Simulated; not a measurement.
# C₂H₇InO: single points with varied inputs, part 2 of 2

Gaussian basis; the settings change from run to run. Earlier steps stand in the parts before.

### Step 8. wB97X-V/x2c-TZVPPall

The input, in.yaml:

```yaml
crystal:
  periodic: [false, false, false]
  atoms:
    - {symbol: C, position_ang: [-0.810536, 0.349347, 0.975285]}
    - {symbol: C, position_ang: [-0.362101, 1.058449, -0.284742]}
    - {symbol: O, position_ang: [0.552501, 0.358138, -1.075209]}
    - {symbol: In, position_ang: [1.325839, -1.460833, -0.881340]}
    - {symbol: H, position_ang: [0.037986, 0.131749, 1.631695]}
    - {symbol: H, position_ang: [-1.514162, 0.972190, 1.534481]}
    - {symbol: H, position_ang: [-1.311342, -0.596028, 0.744949]}
    - {symbol: H, position_ang: [-1.247016, 1.293461, -0.894819]}
    - {symbol: H, position_ang: [0.085838, 2.024533, -0.008834]}
    - {symbol: H, position_ang: [2.394356, -1.706209, -2.189119]}
    - {symbol: H, position_ang: [0.848628, -2.424787, 0.447651]}
basis:
  gaussian: {orbitals: x2c-TZVPPall}
hamiltonian: {xc: {name: wB97X-V}}
output: {forces: true}
```

Launch:

```console
$ dft run in.yaml --threads 2 --pin off --events-out ev --progress --plain --max-ram 32768MiB --backend cpu
```

The program printed, shortened:

```text
Functional definition: wB97X-V
  name "wB97X-V"
  cite "Mardirossian & Head-Gordon, Phys. Chem. Chem. Phys. 16, 9904 (2014) doi:10.1039/C3CP54374A"
  cite "Becke, J. Chem. Phys. 107, 8554 (1997) doi:10.1063/1.475007"
  cite "Vydrov & Van Voorhis, J. Chem. Phys. 133, 244103 (2010) doi:10.1063/1.3521275"
[...]
      + integral(e_c_pw_opposite_spin*poly(b97_u_opposite, cos0, cos1)) + vv10(b, c)
1579 factors; their error is unknown
333 factors; integrals over basis functions are off by at most 7.4e-6 eV
[...]
mean field -164261.42459677 eV, -6036.4960135388 hartree, gradient 4.9e-5 eV, S^2 0.000000; 0 other end points of the search recorded, 0 dependent functions left out
[...]
reference -164261.42459435 eV, -6036.4960134500 hartree; 38, 38 occupied and 213, 213 virtual orbitals, 1579 factors
Total energy: -164261.42459435 eV, -6036.4960134500 hartree
Relativity: scalar
[...]
Atom 1 at    -0.362101     1.058449    -0.284742 Å, force    -0.166307     0.325818    -0.018878 eV/Å
Atom 2 at     0.552501     0.358138    -1.075209 Å, force     0.203412    -0.223072    -0.125172 eV/Å
Atom 3 at     1.325839    -1.460833    -0.881340 Å, force    -0.001988     0.036421    -0.021410 eV/Å
Atom 4 at     0.037986     0.131749     1.631695 Å, force     0.021003    -0.006430     0.012190 eV/Å
Atom 5 at    -1.514162     0.972190     1.534481 Å, force    -0.007237     0.013570    -0.000679 eV/Å
Atom 6 at    -1.311342    -0.596028     0.744949 Å, force    -0.009307    -0.021822    -0.007931 eV/Å
Atom 7 at    -1.247016     1.293461    -0.894819 Å, force     0.002589    -0.006009    -0.001126 eV/Å
Atom 8 at     0.085838     2.024533    -0.008834 Å, force     0.003186    -0.004783     0.000925 eV/Å
Atom 9 at     2.394356    -1.706209    -2.189119 Å, force    -0.019610    -0.022852     0.040904 eV/Å
Atom 10 at     0.848628    -2.424787     0.447651 Å, force     0.022938     0.018535    -0.043625 eV/Å
Dipole moment:    -0.025453    -0.244624     0.206824 e Å
```

Run time: 24 s. Hardware: 2 threads, shared host; peak memory 1 GiB.

Largest force 0.366 eV/Å, dipole 1.54 D.

### Step 9. PBE0-DH/def2-TZVPP

This run has atoms shaken by 0.08 Å, the search for lower states set to light.

The input, in.yaml:

```yaml
crystal:
  periodic: [false, false, false]
  atoms:
    - {symbol: C, position_ang: [-0.749097, 0.340262, 1.045119]}
    - {symbol: C, position_ang: [-0.531877, 0.960165, -0.323897]}
    - {symbol: O, position_ang: [0.472512, 0.414129, -1.116387]}
    - {symbol: In, position_ang: [1.368904, -1.304034, -0.837168]}
    - {symbol: H, position_ang: [-0.098145, 0.047753, 1.651087]}
    - {symbol: H, position_ang: [-1.515320, 0.964386, 1.506299]}
    - {symbol: H, position_ang: [-1.341139, -0.655191, 0.687561]}
    - {symbol: H, position_ang: [-1.437357, 1.393963, -0.792304]}
    - {symbol: H, position_ang: [0.063390, 2.191864, -0.167821]}
    - {symbol: H, position_ang: [2.459657, -1.575170, -2.337269]}
    - {symbol: H, position_ang: [0.868598, -2.468006, 0.283591]}
basis:
  gaussian: {orbitals: def2-TZVPP}
hamiltonian: {xc: {name: PBE0-DH}}
scf: {lower_state_search: light}
output: {forces: true}
```

Same command.

The program printed, shortened:

```text
Functional definition: PBE0-DH
  name "PBE0-DH"
  cite "Brémond & Adamo, J. Chem. Phys. 135, 024106 (2011) doi:10.1063/1.3604569"
  cite "Perdew, Burke & Ernzerhof, Phys. Rev. Lett. 77, 3865 (1996) doi:10.1103/PhysRevLett.77.3865"
[...]
1598 factors; integrals over basis functions are off by at most 8.2e-4 eV
[...]
mean field -9397.50288591 eV, -345.3518612008 hartree, gradient 1.8e-6 eV, S^2 0.000000; 0 other end points of the search recorded, 0 dependent functions left out
7 core orbitals not correlated: weight in the atoms' cores, before any rotation towards them, 1.000 or more for the frozen orbitals, at most 0.000 for the correlated occupied ones
reference -9397.50291375 eV, -345.3518622241 hartree; 17, 17 occupied and 217, 217 virtual orbitals, 1598 factors
second order -29.79406638 eV of doubles, -0.00000000 eV of singles
[...]
Atom 1 at    -0.531877     0.960165    -0.323897 Å, force     4.405306     5.462693     1.349596 eV/Å
Atom 2 at     0.472512     0.414129    -1.116387 Å, force    -1.430297    -0.441042    -0.249842 eV/Å
Atom 3 at     1.368904    -1.304034    -0.837168 Å, force     0.821725    -0.786013    -1.850486 eV/Å
Atom 4 at    -0.098145     0.047753     1.651087 Å, force     6.265373    -1.875305     4.691326 eV/Å
Atom 5 at    -1.515320     0.964386     1.506299 Å, force     0.144377    -0.231302     0.353255 eV/Å
Atom 6 at    -1.341139    -0.655191     0.687561 Å, force     1.100237     1.859047     1.353532 eV/Å
Atom 7 at    -1.437357     1.393963    -0.792304 Å, force     0.283442    -1.421322    -0.148456 eV/Å
Atom 8 at     0.063390     2.191864    -0.167821 Å, force    -1.916470    -2.999250     0.274258 eV/Å
Atom 9 at     2.459657    -1.575170    -2.337269 Å, force    -0.756465     0.301993     1.383309 eV/Å
Atom 10 at     0.868598    -2.468006     0.283591 Å, force     0.084882     0.029449     0.288922 eV/Å
Dipole moment:    -0.046211    -0.240289     0.357914 e Å
```

It took 31 s on 2 threads, shared host; peak memory 0.85 GiB.

Largest force 11.683 eV/Å, dipole 2.08 D.

### Step 10. r2SCAN0/def2-mTZVPP

This run has the search for lower states set to full.

The input, in.yaml:

```yaml
crystal:
  periodic: [false, false, false]
  atoms:
    - {symbol: C, position_ang: [-0.810536, 0.349347, 0.975285]}
    - {symbol: C, position_ang: [-0.362101, 1.058449, -0.284742]}
    - {symbol: O, position_ang: [0.552501, 0.358138, -1.075209]}
    - {symbol: In, position_ang: [1.325839, -1.460833, -0.881340]}
    - {symbol: H, position_ang: [0.037986, 0.131749, 1.631695]}
    - {symbol: H, position_ang: [-1.514162, 0.972190, 1.534481]}
    - {symbol: H, position_ang: [-1.311342, -0.596028, 0.744949]}
    - {symbol: H, position_ang: [-1.247016, 1.293461, -0.894819]}
    - {symbol: H, position_ang: [0.085838, 2.024533, -0.008834]}
    - {symbol: H, position_ang: [2.394356, -1.706209, -2.189119]}
    - {symbol: H, position_ang: [0.848628, -2.424787, 0.447651]}
basis:
  gaussian: {orbitals: def2-mTZVPP}
hamiltonian: {xc: {name: r2SCAN0}}
scf: {lower_state_search: full}
output: {forces: true}
```

Same command.

The program printed, shortened:

```text
Functional definition: r2SCAN0
  name "r2SCAN0"
  cite "Bursch, Neugebauer, Ehlert & Grimme, J. Chem. Phys. 156, 134105 (2022) doi:10.1063/5.0086040"
  cite "Furness, Kaplan, Ning, Perdew & Sun, J. Phys. Chem. Lett. 11, 8208 (2020) doi:10.1021/acs.jpclett.0c02405"
  cite "Furness, Kaplan, Ning, Perdew & Sun, J. Phys. Chem. Lett. 11, 9248 (2020) doi:10.1021/acs.jpclett.0c03077"
  parent r2scan
[...]
1337 factors; integrals over basis functions are off by at most 1.2e-3 eV
[...]
mean field -9408.08300788 eV, -345.7406735118 hartree, gradient 8.7e-6 eV, S^2 0.000000; 0 other end points of the search recorded, 0 dependent functions left out
[...]
reference -9408.08302600 eV, -345.7406741780 hartree; 24, 24 occupied and 109, 109 virtual orbitals, 1337 factors
Total energy: -9408.08302600 eV, -345.7406741780 hartree
[...]
Atom 1 at    -0.362101     1.058449    -0.284742 Å, force    -0.067661     0.174537    -0.044251 eV/Å
Atom 2 at     0.552501     0.358138    -1.075209 Å, force    -0.062372     0.068936     0.044416 eV/Å
Atom 3 at     1.325839    -1.460833    -0.881340 Å, force     0.053053    -0.115869     0.008916 eV/Å
Atom 4 at     0.037986     0.131749     1.631695 Å, force    -0.090643     0.029480    -0.083079 eV/Å
Atom 5 at    -1.514162     0.972190     1.534481 Å, force     0.085494    -0.071448    -0.071798 eV/Å
Atom 6 at    -1.311342    -0.596028     0.744949 Å, force     0.058386     0.111169     0.015374 eV/Å
Atom 7 at    -1.247016     1.293461    -0.894819 Å, force     0.110236    -0.040305     0.077423 eV/Å
Atom 8 at     0.085838     2.024533    -0.008834 Å, force    -0.050233    -0.127931    -0.028184 eV/Å
Atom 9 at     2.394356    -1.706209    -2.189119 Å, force    -0.056286    -0.003162     0.077892 eV/Å
Atom 10 at     0.848628    -2.424787     0.447651 Å, force     0.036859     0.041888    -0.079070 eV/Å
Dipole moment:    -0.028238    -0.243740     0.210052 e Å
```

Run time: 7 s. Hardware: 2 threads, shared host.

Largest force 0.192 eV/Å, dipole 1.55 D.

### Step 11. The runs in one table

| level | charge | multiplicity | geometry | functions | energy (eV) | time |
| --- | --- | --- | --- | --- | --- | --- |
| B97/def2-TZVPP | 0 | 1 | relaxed | 241 | -9409.572 | 9.5 s |
| BHLYP/def2-mTZVPP | 0 | 1 | relaxed | 133 | -9405.626 | 2.1 s |
| r2SCAN0/def2-TZVPP | 0 | 1 | shaken | 241 | -9408.170 | 8 s |
| wB97X-V/def2-mTZVP | 0 | 1 | relaxed | 119 | -9408.026 | 33 s |
| RPBE/def2-mTZVPP | 0 | 1 | relaxed, point charge | 133 | -9411.854 | 3.5 s |
| wB97M-V/def2-mTZVP | 0 | 1 | relaxed, point charge | 119 | -9406.304 | 9.5 s |
| wB97X-V/x2c-TZVPPall | 0 | 1 | relaxed | 251 | -164261.425 | 24 s |
| PBE0-DH/def2-TZVPP | 0 | 1 | shaken | 241 | -9401.227 | 31 s |
| r2SCAN0/def2-mTZVPP | 0 | 1 | relaxed | 133 | -9408.083 | 7 s |

### Step 12. What came out

The summary covers parts 1 to 2.

| quantity | value |
| --- | --- |
| runs | 9 |
| quickest | BHLYP/def2-mTZVPP, 2.1 s |
| slowest | wB97X-V/def2-mTZVP, 33 s |
| spread of total energies, same state and geometry | 154855.8 eV |
| dipole, same state and geometry | 1.54 to 1.57 D |

In words: wB97X-V/def2-mTZVP took 16 times as long as BHLYP/def2-mTZVPP. The jobs differ in tasks and options as well as level. The totals spread over 154856 eV; they can't be compared across methods or bases. Some of these runs are scalar-relativistic and others not, which shifts the totals of all-electron atoms past neon by eV; core potentials, where a basis has them, take the core out of the total altogether. At the PBE0-D4/def2-TZVP geometry and in the same state, runs without warnings or point charges leave forces up to 0.41 eV/Å (wB97X-V/def2-mTZVP), against 11.7 eV/Å where the atoms were moved. At that geometry and state the dipole changes by 2 % between the lowest and highest value.
